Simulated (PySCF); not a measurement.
# HI (hydrogen iodide): wB97X/def2-TZVPPD (core potential)

What is the vertical singlet–triplet gap of HI (hydrogen iodide) at wB97X/def2-TZVPPD (core potential)? 

The results are computed with PySCF 2.14.0.

5 further runs of the same task are left out: 1 that didn't finish, 4 set aside as unsound or not needed. Runs told in other sessions of the task aren't counted.

**What was measured.**

From NIST CCCBDB, for the gas: dipole moment 0.45 D.

The results are compared with them further down.

## 1. The system as given

HI has 2 atoms, charge 0, and is taken as a singlet. SMILES: `I`. Geometry: relaxed at PBE0-D4/def2-TZVP.

Bond lengths: I1–H2 1.610 Å.

## 2. The energy at wB97X/def2-TZVPPD (core potential)

calc.py reads:

```python
from pyscf import gto, dft

mol = gto.M(
    atom='''
I     -0.683900     0.245800    -0.346200
H      0.683900    -0.245800     0.346200
''',
    charge=0,
    max_memory=1860,
    ecp={'I': 'def2-svp'},
    verbose=3,
    basis='def2-tzvppd',
)

ks = dft.RKS(mol)
ks.xc = 'wb97x'
ks.grids.level = 5
ks.conv_tol = 1e-10
ks.kernel()
if not ks.converged:
    ks = ks.newton().run(ks.mo_coeff, ks.mo_occ)

e_final = ks.e_tot
print('Final energy', e_final)
```

Started as:

```
$ OMP_NUM_THREADS=1 python calc.py
```

Standard output:

```text
converged SCF energy = -298.354697666265
Final energy -298.35469766626517
```

Wall time 7.8 s (1 thread of Arm Neoverse V2, shared host); peak memory 0.34 GiB.

## 3. The triplet, same level

job.py reads:

```python
from pyscf import gto, dft

mol = gto.M(
    atom=[
    ('I', (-0.683900, 0.245800, -0.346200)),
    ('H', (0.683900, -0.245800, 0.346200)),
],
    verbose=3,
    max_memory=1860,
    spin=2,
    ecp={'I': 'def2-svp'},
    basis='def2-tzvppd',
)

mf = dft.UKS(mol)
mf.xc = 'wb97x'
mf.grids.level = 5
mf.conv_tol = 1e-10
mf.kernel()
if not mf.converged:
    mf = mf.newton().run(mf.mo_coeff, mf.mo_occ)

energy = mf.e_tot
print('Final energy', energy)
```

Started as:

```
$ OMP_NUM_THREADS=1 python job.py
```

Standard output:

```text
WARN: HOMO -0.567083124205851 >= LUMO -1.12559874754499

converged SCF energy = -298.163707181853  <S^2> = 2.0050254  2S+1 = 3.0033484
Final energy -298.1637071818528
```

Wall time 13 s (1 thread of Arm Neoverse V2, shared host); peak memory 0.35 GiB.

## 4. Summary of results

At wB97X/def2-TZVPPD (core potential):

```
                                        quantity          value
                           singlet: total energy  -298.35470 Eh
                          singlet: dipole moment         0.45 D
                            singlet: HOMO energy      -10.20 eV
                            singlet: LUMO energy        1.11 eV
                          singlet: HOMO–LUMO gap       11.31 eV
                           triplet: total energy  -298.16371 Eh
                          triplet: dipole moment         0.78 D
     triplet: HOMO energy (highest over α and β)       -5.10 eV
      triplet: LUMO energy (lowest over α and β)       -4.26 eV
                                   triplet: ⟨S²⟩          2.005
vertical energy of the triplet above the singlet       5.197 eV
```

In words: At this shape the triplet lies 5.20 eV (120 kcal/mol) above the singlet. At wB97X/def2-TZVPPD: Experiment gives 0.45 D for the dipole moment (NIST CCCBDB), so the computed value is within 0.01 D.
